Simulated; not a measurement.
**Al2O3 (Corundum): a point defect seen from the nuclei (Sr on an Al site)**

Wanted: the field gradients around Sr on an Al site in Al2O3 (Corundum), cell charge 0, before and after the neighbours move. The cell is a supercell built from a refined structure from the COD. Planned: a single point, then a relaxation, then r2SCAN.

Computed with an electronic-structure code (DFT, PBE, plane-wave PAW, default files, scalar-relativistic, as far as a step names no other, unless a step's input says otherwise).

2 further runs of the same task are left out: 2 that didn't finish.

## 1. The system as given

Symmetry: R3, No. 146, trigonal system. Conventional cell: a = 9.521 Å, b = 9.521 Å, c = 12.996 Å, α = 90.00°, β = 90.00°, γ = 120.00°. Around Sr (site symmetry 3) lie 6 O at 1.85 to 1.97 Å. Al (site symmetry 1) is surrounded by 6 O at 1.85 to 1.97 Å. Around Al (site symmetry 3) lie 6 O at 1.85 to 1.97 Å. Only part of the 16 independent sites is listed.

As a file:

```
CELL_PARAMETERS angstrom
-4.76050 -2.74848 4.33187
4.76050 -2.74848 4.33187
0.00000 5.49695 4.33187
ATOMIC_POSITIONS crystal
Sr 0.35216 0.35216 0.35216
Al 0.85216 0.85216 0.35216
Al 0.85216 0.35216 0.85216
Al 0.35216 0.85216 0.85216
Al 0.14784 0.14784 0.14784
Al 0.64784 0.64784 0.14784
Al 0.64784 0.14784 0.64784
Al 0.14784 0.64784 0.64784
Al 0.64784 0.64784 0.64784
Al 0.14784 0.14784 0.64784
Al 0.14784 0.64784 0.14784
Al 0.64784 0.14784 0.14784
Al 0.85216 0.85216 0.85216
Al 0.35216 0.35216 0.85216
Al 0.35216 0.85216 0.35216
Al 0.85216 0.35216 0.35216
O 0.59666 0.40334 0.75000
O 0.09666 0.90334 0.75000
O 0.09666 0.40334 0.25000
O 0.59666 0.90334 0.25000
O 0.75000 0.59666 0.40334
O 0.25000 0.09666 0.40334
O 0.25000 0.59666 0.90334
O 0.75000 0.09666 0.90334
O 0.40334 0.75000 0.59666
O 0.90334 0.25000 0.59666
O 0.90334 0.75000 0.09666
O 0.40334 0.25000 0.09666
O 0.40334 0.59666 0.25000
O 0.90334 0.09666 0.25000
O 0.90334 0.59666 0.75000
O 0.40334 0.09666 0.75000
O 0.25000 0.40334 0.59666
O 0.75000 0.90334 0.59666
O 0.75000 0.40334 0.09666
O 0.25000 0.90334 0.09666
O 0.59666 0.25000 0.40334
O 0.09666 0.75000 0.40334
O 0.09666 0.25000 0.90334
O 0.59666 0.75000 0.90334
```

Atom 1 of the input is the impurity.

## 2. First run, atoms as given

Contents of input.yaml:

```yaml
crystal:
  lattice:
    - [-4.7605, -2.7484759565, 4.3318666667]
    - [4.7605, -2.7484759565, 4.3318666667]
    - [0.0, 5.4969519129, 4.3318666667]
  atoms:
    - { symbol: Sr, position: [0.35216, 0.35216, 0.35216], spin: 1.0 }
    - { symbol: Al, position: [0.85216, 0.85216, 0.35216] }
    - { symbol: Al, position: [0.85216, 0.35216, 0.85216] }
    - { symbol: Al, position: [0.35216, 0.85216, 0.85216] }
    - { symbol: Al, position: [0.14784, 0.14784, 0.14784] }
    - { symbol: Al, position: [0.64784, 0.64784, 0.14784] }
    - { symbol: Al, position: [0.64784, 0.14784, 0.64784] }
    - { symbol: Al, position: [0.14784, 0.64784, 0.64784] }
    - { symbol: Al, position: [0.64784, 0.64784, 0.64784] }
    - { symbol: Al, position: [0.14784, 0.14784, 0.64784] }
    - { symbol: Al, position: [0.14784, 0.64784, 0.14784] }
    - { symbol: Al, position: [0.64784, 0.14784, 0.14784] }
    - { symbol: Al, position: [0.85216, 0.85216, 0.85216] }
    - { symbol: Al, position: [0.35216, 0.35216, 0.85216] }
    - { symbol: Al, position: [0.35216, 0.85216, 0.35216] }
    - { symbol: Al, position: [0.85216, 0.35216, 0.35216] }
    - { symbol: O, position: [0.59666, 0.40334, 0.75] }
    - { symbol: O, position: [0.09666, 0.90334, 0.75] }
    - { symbol: O, position: [0.09666, 0.40334, 0.25] }
    - { symbol: O, position: [0.59666, 0.90334, 0.25] }
    - { symbol: O, position: [0.75, 0.59666, 0.40334] }
    - { symbol: O, position: [0.25, 0.09666, 0.40334] }
    - { symbol: O, position: [0.25, 0.59666, 0.90334] }
    - { symbol: O, position: [0.75, 0.09666, 0.90334] }
    - { symbol: O, position: [0.40334, 0.75, 0.59666] }
    - { symbol: O, position: [0.90334, 0.25, 0.59666] }
    - { symbol: O, position: [0.90334, 0.75, 0.09666] }
    - { symbol: O, position: [0.40334, 0.25, 0.09666] }
    - { symbol: O, position: [0.40334, 0.59666, 0.25] }
    - { symbol: O, position: [0.90334, 0.09666, 0.25] }
    - { symbol: O, position: [0.90334, 0.59666, 0.75] }
    - { symbol: O, position: [0.40334, 0.09666, 0.75] }
    - { symbol: O, position: [0.25, 0.40334, 0.59666] }
    - { symbol: O, position: [0.75, 0.90334, 0.59666] }
    - { symbol: O, position: [0.75, 0.40334, 0.09666] }
    - { symbol: O, position: [0.25, 0.90334, 0.09666] }
    - { symbol: O, position: [0.59666, 0.25, 0.40334] }
    - { symbol: O, position: [0.09666, 0.75, 0.40334] }
    - { symbol: O, position: [0.09666, 0.25, 0.90334] }
    - { symbol: O, position: [0.59666, 0.75, 0.90334] }
magnetization:
  spin_polarized: true
kpoints:
  mp_grid: { grid: [3, 3, 3] }
scf:
  occupations: { method: fermi_dirac, width: 0.01 }
hamiltonian:
  xc: pbe
  pseudopotentials: { kind: paw }
output:
  forces: true
  stress: true
  populations: true
  efg:
    quadrupole_moments_barn: { Sr: 0.305, Al: 0.1466, O: -0.02558 }
    contact_densities: true
  write_density: true
  write_potential: true
  elf: true
  volumetric_format: npy
```

Run with:

```console
$ dft run input.yaml --threads 1 --pin off --max-ram 3072MiB --backend cpu --events-out ev --progress --plain --runs-dir out
```

What it wrote:

```text
Warning: RAYON_NUM_THREADS=1 ignored (pool sized by the plan → 1); use --threads N
Sr: output.efg is read without spin–orbit coupling, which moves field gradients at and beside such atoms by some per cent and up to a factor of two; PAW files take it under magnetization.noncollinear and magnetization.spin_orbit
Engine: dft, x86_64-unknown-linux-gnu
Pseudopotentials: kind: paw
Pseudopotential: Sr, paw, valence charge 10, recommended cutoff 420 eV (normal), Sr.paw
Pseudopotential: Al, paw, valence charge 3, recommended cutoff 420 eV (normal), Al.paw
Pseudopotential: O, paw, valence charge 6, recommended cutoff 420 eV (normal), O.paw
Functional definition: PBE
  parameter kappa = 0.804
  parameter beta = 0.06672455060314922
  exchange = pbe_x(kappa = kappa, mu = beta*pi^2/3)
  correlation = pbe_c(beta = beta)
Crystal: 40 atoms, lattice volume = 340.072 Å³
Basis set: ecut = 420 eV, 6681 PW (Γ), exchange–correlation on 96×96×96 points (8 copies of the dense FFT grid, shifted against one another)
Bands: 140, of which v1, the nominal top of the filled ones, is band 100 counted from 1 (99 counted from 0)
Symmetry: 3 space group operations
Space group: R3 (ITA 146), of the structure as read, at distance tolerance 7.0e-5 Å
Magnetic group: BNS 146.10 (UNI 1240), of the structure as read, at distance tolerance 7.0e-5 Å
k-points: 6 of 27 (time reversal used)
Non-local potential: Sr, projectors of the file, l = 0: 3, l = 1: 2, l = 2: 2
Non-local potential: Al, projectors of the file, l = 0: 2, l = 1: 2, l = 2: 1
Non-local potential: O, projectors of the file, l = 0: 2, l = 1: 2, l = 2: 1
PAW form: soft (Blöchl's): semilocal exchange-correlation on the pseudo side does not see the compensation charge
PAW one-centre angular grid: Sr, 110 points (default); XC on 64 Gauss nodes
PAW one-centre angular grid: Al, 110 points (default); XC on 64 Gauss nodes
PAW one-centre angular grid: O, 110 points (default); XC on 64 Gauss nodes
Initial density: superposition of atomic densities (chi_scale 0.1, normalization cell, long waves kept (reshape's long-wave potential 0.18 eV rms))
Starting moments: Σ|m| = 1 μB on 1 of 40 sites
Initial wavefunctions: pseudopotential atomic-orbital guess
Functional: x = pbe(κ = 0.804, μ = 0.2195149727645171), c = pbe(β = 0.06672455060314922)
SCF iter   1: F=—  HF=-25293.672375 eV  |F-HF|=—  |Δ(HF+E_count)|=         —  Δρ=6.92e-2 (↑6.38e-2 ↓6.92e-2)  dr2=8.09e1  dr2_m=2.69e-1  M=0.025 μB ∫|m|=0.122 μB  β_m=0.30  ethr=3.10e-3  ⟨swp⟩=7.6  Hψ=8722  notcnv=0  defer=214
preconditioner: auto → Kerker (q_TF=auto, 2.495 Å⁻¹)  [metal: Δε(μ)=0.005 eV  Ē_g=18.367 eV  σ=0.010 eV  W_gap=0.12  n_scr=86 (ndim 8)  ℏωp=28.3 eV  f_vac=0.000  D(μ)=45.00/eV (n_scr^D=666)]
spin=Collinear: Kerker preconditioning applied to the charge; magnetization (m = ρ↑ − ρ↓) channel mixes plain (no charge-response kernel on spin).
SCF iter   2: F=—  HF=-25281.104270 eV  |F-HF|=—  |Δ(HF+E_count)|=    1.26e1  Δρ=4.22e-2 (↑3.72e-2 ↓4.22e-2)  dr2=4.15e1  dr2_m=1.28e-1  M=0.067 μB ∫|m|=0.134 μB  β_m=0.30  ethr=3.10e-3  ⟨swp⟩=3.0  Hψ=3206  notcnv=0  defer=431
SCF iter   3: F=—  HF=-25272.060985 eV  |F-HF|=—  |Δ(HF+E_count)|=    9.04e0  Δρ=2.35e-2 (↑1.94e-2 ↓2.35e-2)  dr2=8.80e0  dr2_m=5.96e-2  M=0.346 μB ∫|m|=0.349 μB  β_m=0.30  ethr=3.10e-3  ⟨swp⟩=3.8  Hψ=3386  notcnv=0  defer=424
[... 6 lines left out ...]
spin-set hold released at iteration 8 (site moments contracting): the magnetisation degrees of freedom join the quasi-Newton model from the next iteration; the mixer history was flushed
[... 6 lines left out ...]
SCF iter  15: F=—  HF=-25269.586921 eV  |F-HF|=—  |Δ(HF+E_count)|=   1.48e-7  Δρ=5.70e-6 (↑5.70e-6 ↓5.41e-6)  dr2=6.70e-7  dr2_m=5.43e-9  M=1.000 μB ∫|m|=1.048 μB  β_m=0.91  ethr=1.57e-9  ⟨swp⟩=2.0  Hψ=2472  notcnv=0  defer=407
SCF iter  16: F=—  HF=-25269.586921 eV  |F-HF|=—  |Δ(HF+E_count)|=   8.65e-8  Δρ=3.41e-6 (↑2.94e-6 ↓3.41e-6)  dr2=2.62e-7  dr2_m=2.36e-9  M=1.000 μB ∫|m|=1.048 μB  β_m=0.87  ethr=3.37e-10  ⟨swp⟩=2.2  Hψ=2214  notcnv=0  defer=407
[... 72 lines left out ...]
  atom  22  O  V_zz =    -4.116273   η = 0.8632   by run symmetry: allowed   C_q = +2.5460 MHz
            electrostatic potential = -626.484319 V   contact ρ = 2155.811903 e/Å³   contact ρ_s (e/Å³): all electrons +0.323607, valence +0.457830
  atom  23  O  V_zz =    -3.935530   η = 0.4742   by run symmetry: allowed   C_q = +2.4342 MHz
            electrostatic potential = -625.990384 V   contact ρ = 2154.417924 e/Å³   contact ρ_s (e/Å³): all electrons +0.009558, valence +0.019890
  atom  24  O  V_zz =    -3.892617   η = 0.5077   by run symmetry: allowed   C_q = +2.4077 MHz
            electrostatic potential = -625.981976 V   contact ρ = 2154.346773 e/Å³   contact ρ_s (e/Å³): all electrons +0.000647, valence +0.002986
  atom  25  O  V_zz =    -3.731471   η = 0.5208   by run symmetry: allowed   C_q = +2.3080 MHz
            electrostatic potential = -625.950765 V   contact ρ = 2154.351516 e/Å³   contact ρ_s (e/Å³): all electrons -0.001503, valence +0.000834
  atom  26  O  V_zz =    -3.935530   η = 0.4742   by run symmetry: allowed   C_q = +2.4342 MHz
            electrostatic potential = -625.990384 V   contact ρ = 2154.417924 e/Å³   contact ρ_s (e/Å³): all electrons +0.009558, valence +0.019890
  atom  27  O  V_zz =    -3.892617   η = 0.5077   by run symmetry: allowed   C_q = +2.4077 MHz
            electrostatic potential = -625.981976 V   contact ρ = 2154.346773 e/Å³   contact ρ_s (e/Å³): all electrons +0.000647, valence +0.002986
  atom  28  O  V_zz =    -4.116273   η = 0.8632   by run symmetry: allowed   C_q = +2.5460 MHz
            electrostatic potential = -626.484319 V   contact ρ = 2155.811903 e/Å³   contact ρ_s (e/Å³): all electrons +0.323607, valence +0.457830
  atom  29  O  V_zz =    -3.504224   η = 0.8120   by run symmetry: allowed   C_q = +2.1674 MHz
            electrostatic potential = -626.708693 V   contact ρ = 2157.258028 e/Å³   contact ρ_s (e/Å³): all electrons +0.507430, valence +0.680161
  atom  30  O  V_zz =    -3.965114   η = 0.4570   by run symmetry: allowed   C_q = +2.4525 MHz
            electrostatic potential = -625.988511 V   contact ρ = 2154.445596 e/Å³   contact ρ_s (e/Å³): all electrons +0.015291, valence +0.031761
  atom  31  O  V_zz =    -3.823522   η = 0.5412   by run symmetry: allowed   C_q = +2.3649 MHz
            electrostatic potential = -625.995496 V   contact ρ = 2154.351741 e/Å³   contact ρ_s (e/Å³): all electrons +0.000819, valence +0.002921
  atom  32  O  V_zz =    -3.718955   η = 0.5387   by run symmetry: allowed   C_q = +2.3003 MHz
            electrostatic potential = -625.950176 V   contact ρ = 2154.426573 e/Å³   contact ρ_s (e/Å³): all electrons +0.008274, valence +0.022520
  atom  33  O  V_zz =    -3.504224   η = 0.8120   by run symmetry: allowed   C_q = +2.1674 MHz
            electrostatic potential = -626.708693 V   contact ρ = 2157.258028 e/Å³   contact ρ_s (e/Å³): all electrons +0.507430, valence +0.680161
  atom  34  O  V_zz =    -3.823522   η = 0.5412   by run symmetry: allowed   C_q = +2.3649 MHz
            electrostatic potential = -625.995496 V   contact ρ = 2154.351741 e/Å³   contact ρ_s (e/Å³): all electrons +0.000819, valence +0.002921
  atom  35  O  V_zz =    -3.718955   η = 0.5387   by run symmetry: allowed   C_q = +2.3003 MHz
            electrostatic potential = -625.950176 V   contact ρ = 2154.426573 e/Å³   contact ρ_s (e/Å³): all electrons +0.008274, valence +0.022520
  atom  36  O  V_zz =    -3.965114   η = 0.4570   by run symmetry: allowed   C_q = +2.4525 MHz
            electrostatic potential = -625.988511 V   contact ρ = 2154.445596 e/Å³   contact ρ_s (e/Å³): all electrons +0.015291, valence +0.031761
  atom  37  O  V_zz =    -3.504224   η = 0.8120   by run symmetry: allowed   C_q = +2.1674 MHz
            electrostatic potential = -626.708693 V   contact ρ = 2157.258028 e/Å³   contact ρ_s (e/Å³): all electrons +0.507430, valence +0.680161
  atom  38  O  V_zz =    -3.718955   η = 0.5387   by run symmetry: allowed   C_q = +2.3003 MHz
            electrostatic potential = -625.950176 V   contact ρ = 2154.426573 e/Å³   contact ρ_s (e/Å³): all electrons +0.008274, valence +0.022520
  atom  39  O  V_zz =    -3.965114   η = 0.4570   by run symmetry: allowed   C_q = +2.4525 MHz
            electrostatic potential = -625.988511 V   contact ρ = 2154.445596 e/Å³   contact ρ_s (e/Å³): all electrons +0.015291, valence +0.031761
  atom  40  O  V_zz =    -3.823522   η = 0.5412   by run symmetry: allowed   C_q = +2.3649 MHz
            electrostatic potential = -625.995496 V   contact ρ = 2154.351741 e/Å³   contact ρ_s (e/Å³): all electrons +0.000819, valence +0.002921
--- Band table (eV; the first three rows and the last of 12) ---
[... 4 lines left out ...]
--- Löwdin populations: 40 sites ---
  site symbol       q [e]    m [muB]
[... 40 lines left out ...]
  spilling = 0.008845 (of n_electrons = 199.000000)
```

Wall time 67 s (1 thread of Intel Xeon 6975P-C (Granite Rapids), shared host); peak memory 0.99 GiB.

At the end: no gap over 0.1 eV on the mesh, largest force 10.907 eV/Å, pressure 25.4 GPa, net moment 1.00 μB.

The printed gradients, by site: 11 of 16, those nearest the defect, the farthest of each element and the two largest gradients.

| site | atoms | distance from the defect (Å) | V_zz (10²¹ V/m²) | η | C_Q (MHz) | m (μB) | A_iso (MHz) |
| --- | --- | --- | --- | --- | --- | --- | --- |
| Sr | 1 | 0.00 | -24.6 | 0.00 | -181 (⁸⁷Sr) | 0.15 | 0.1 (⁸⁷Sr) |
| O29 | 29, 33, 37 | 1.85 | -3.50 | 0.81 | 2.17 (¹⁷O) | 0.12 | -45.6 (¹⁷O) |
| O19 | 19, 22, 28 | 1.97 | -4.12 | 0.86 | 2.55 (¹⁷O) | 0.09 | -29.1 (¹⁷O) |
| Al5 | 5 | 2.66 | 0.44 | 0.00 | 1.55 (²⁷Al) | 0.00 | -4.9 (²⁷Al) |
| Al10 | 10, 11, 12 | 2.79 | 0.56 | 0.14 | 1.99 (²⁷Al) | 0.00 | -4.7 (²⁷Al) |
| Al6 | 6, 7, 8 | 3.22 | 0.63 | 0.36 | 2.24 (²⁷Al) | 0.00 | -0.5 (²⁷Al) |
| O32 | 32, 35, 38 | 3.22 | -3.72 | 0.54 | 2.30 (¹⁷O) | 0.01 | -0.7 (¹⁷O) |
| O17 | 17, 21, 25 | 3.43 | -3.73 | 0.52 | 2.31 (¹⁷O) | 0.00 | 0.1 (¹⁷O) |
| Al14 | 14, 15, 16 | 3.50 | 0.68 | 0.85 | 2.41 (²⁷Al) | 0.00 | 5.2 (²⁷Al) |
| O18 | 18, 24, 27 | 4.43 | -3.89 | 0.51 | 2.41 (¹⁷O) | 0.00 | -0.1 (¹⁷O) |
| Al13 | 13 | 5.91 | 0.57 | 0.00 | 2.00 (²⁷Al) | 0.00 | -0.1 (²⁷Al) |

C_Q = eQV_zz/h, which is 24.18 MHz for Q = 1 b and V_zz = 10²¹ V/m²; η = (V_xx − V_yy)/V_zz. Quadrupole moments are those of Pyykkö's year-2017 table.

A_iso = (2μ₀/3) g_e μB g_N μN ρ_s(0)/(2S h), from the all-electron spin density at the nucleus.

Direction of the V_zz axis (Cartesian unit vector):

```
site  atom      x      y     z
  Sr     1   0.00   0.00  1.00
 Al2     2  -0.01  -0.02  1.00
 Al5     5   0.00   0.00  1.00
 Al6     6   0.04  -0.02  1.00
 Al9     9   0.00   0.00  1.00
Al10    10  -0.06   0.04  1.00
Al13    13   0.00   0.00  1.00
Al14    14   0.15  -0.04  0.99
 O17    17   0.01   0.73  0.69
 O18    18   0.00   0.72  0.69
```

Density in a lattice plane of the grid's cell (edges 7.00 and 7.00 Å, at 0.352 of the third edge), which holds Sr and Al.

Values in e/Å³, 12 rows by 12 columns:
```
0.52 1.15 0.57 0.19 0.09 0.14 0.16 0.16 0.15 0.19 0.10 0.14
0.37 0.67 0.43 0.18 0.06 0.11 0.60 1.42 0.77 0.22 0.06 0.09
0.14 0.15 0.23 0.34 0.22 0.19 0.98 4.44 2.19 0.33 0.18 0.19
0.19 0.14 0.76 2.15 0.78 0.16 0.32 1.21 0.78 0.22 0.43 0.57
0.29 0.16 1.17 4.55 1.49 0.16 0.09 0.16 0.14 0.15 0.66 1.12
0.18 0.09 0.32 1.04 0.88 0.34 0.18 0.31 0.19 0.14 0.37 0.53
0.17 0.17 0.19 1.30 2.60 2.09 0.62 1.12 0.56 0.19 0.09 0.15
0.58 1.51 0.77 1.77 2.04 2.64 0.70 0.67 0.44 0.18 0.06 0.11
0.93 4.52 2.17 0.64 1.74 1.37 0.26 0.15 0.22 0.34 0.22 0.20
0.31 1.18 0.77 0.22 0.45 0.56 0.19 0.14 0.77 2.14 0.76 0.16
0.08 0.16 0.14 0.15 0.69 1.14 0.31 0.17 1.23 4.55 1.45 0.16
0.18 0.29 0.18 0.14 0.37 0.51 0.19 0.09 0.31 0.92 0.59 0.16
```
Columns run along the first of these edges and rows up along the second, over one cell in 12 and 12 even steps from the bottom left corner. Atoms in the plane (fractional): Sr at (0.35, 0.35), Al at (0.85, 0.85), Al at (0.35, 0.85), Al at (0.85, 0.35).

ELF in the same plane.

Values, 12 rows by 12 columns:
```
0.74 0.80 0.68 0.19 0.01 0.08 0.14 0.20 0.10 0.12 0.03 0.08
0.57 0.68 0.53 0.13 0.02 0.05 0.75 0.80 0.75 0.29 0.02 0.01
0.09 0.11 0.13 0.40 0.28 0.14 0.77 0.69 0.81 0.38 0.14 0.20
0.23 0.10 0.69 0.79 0.74 0.13 0.43 0.81 0.70 0.11 0.55 0.68
0.44 0.12 0.81 0.72 0.79 0.17 0.05 0.14 0.11 0.11 0.69 0.79
0.29 0.04 0.38 0.45 0.31 0.21 0.14 0.45 0.23 0.10 0.55 0.74
0.15 0.23 0.06 0.69 0.63 0.81 0.26 0.80 0.67 0.19 0.02 0.11
0.74 0.80 0.42 0.75 0.21 0.66 0.30 0.64 0.54 0.14 0.02 0.03
0.78 0.67 0.80 0.28 0.77 0.75 0.16 0.09 0.12 0.37 0.27 0.15
0.45 0.79 0.73 0.09 0.24 0.35 0.15 0.12 0.71 0.81 0.75 0.11
0.04 0.11 0.10 0.12 0.70 0.80 0.46 0.14 0.81 0.68 0.80 0.20
0.29 0.45 0.23 0.09 0.55 0.72 0.28 0.04 0.43 0.78 0.76 0.13
```
Columns run along the first of these edges and rows up along the second, over one cell in 12 and 12 even steps from the bottom left corner. Atoms in the plane (fractional): Sr at (0.35, 0.35), Al at (0.85, 0.85), Al at (0.35, 0.85), Al at (0.85, 0.35).

Both are smooth fields of the valence electrons: close to the nuclei they are not physical.

Spin density (up less down) in a lattice plane of the grid's cell (edges 7.00 and 7.00 Å, at 0.352 of the third edge), which holds Sr and Al.

Ten even steps from ' ' (0.00 e/Å³) to '@' (0.14 e/Å³):
```
                                                
                                                
                                                
                                                
                                                
        ......                                  
        ..----..                                
            --==::                              
          ::%%%%::                              
            ....                                
              ..::::..    ....                  
            ==%%##==::    ::::                  
    ....    --**..::++::  ....                  
    ::**--    ::==%%@@==                        
..::..++==    ..::====..                        
..::::                                          
                  ....                          
                ..::..                          
                                                
                                                
```
Columns run along the first of these edges and rows up along the second, over one cell in 24 and 20 even steps from the bottom left corner. Atoms in the plane (fractional): Sr at (0.35, 0.35), Al at (0.85, 0.85), Al at (0.35, 0.85), Al at (0.85, 0.35).

The highest ELF values outside the cores: 0.87 on the O–Al line, 0.7 Å from O; 0.86 in the shell around O, 0.6 Å from O; 0.84 beside O, off the lines to its neighbours, 0.7 Å from O.

(Continued in part 2 of 3.)
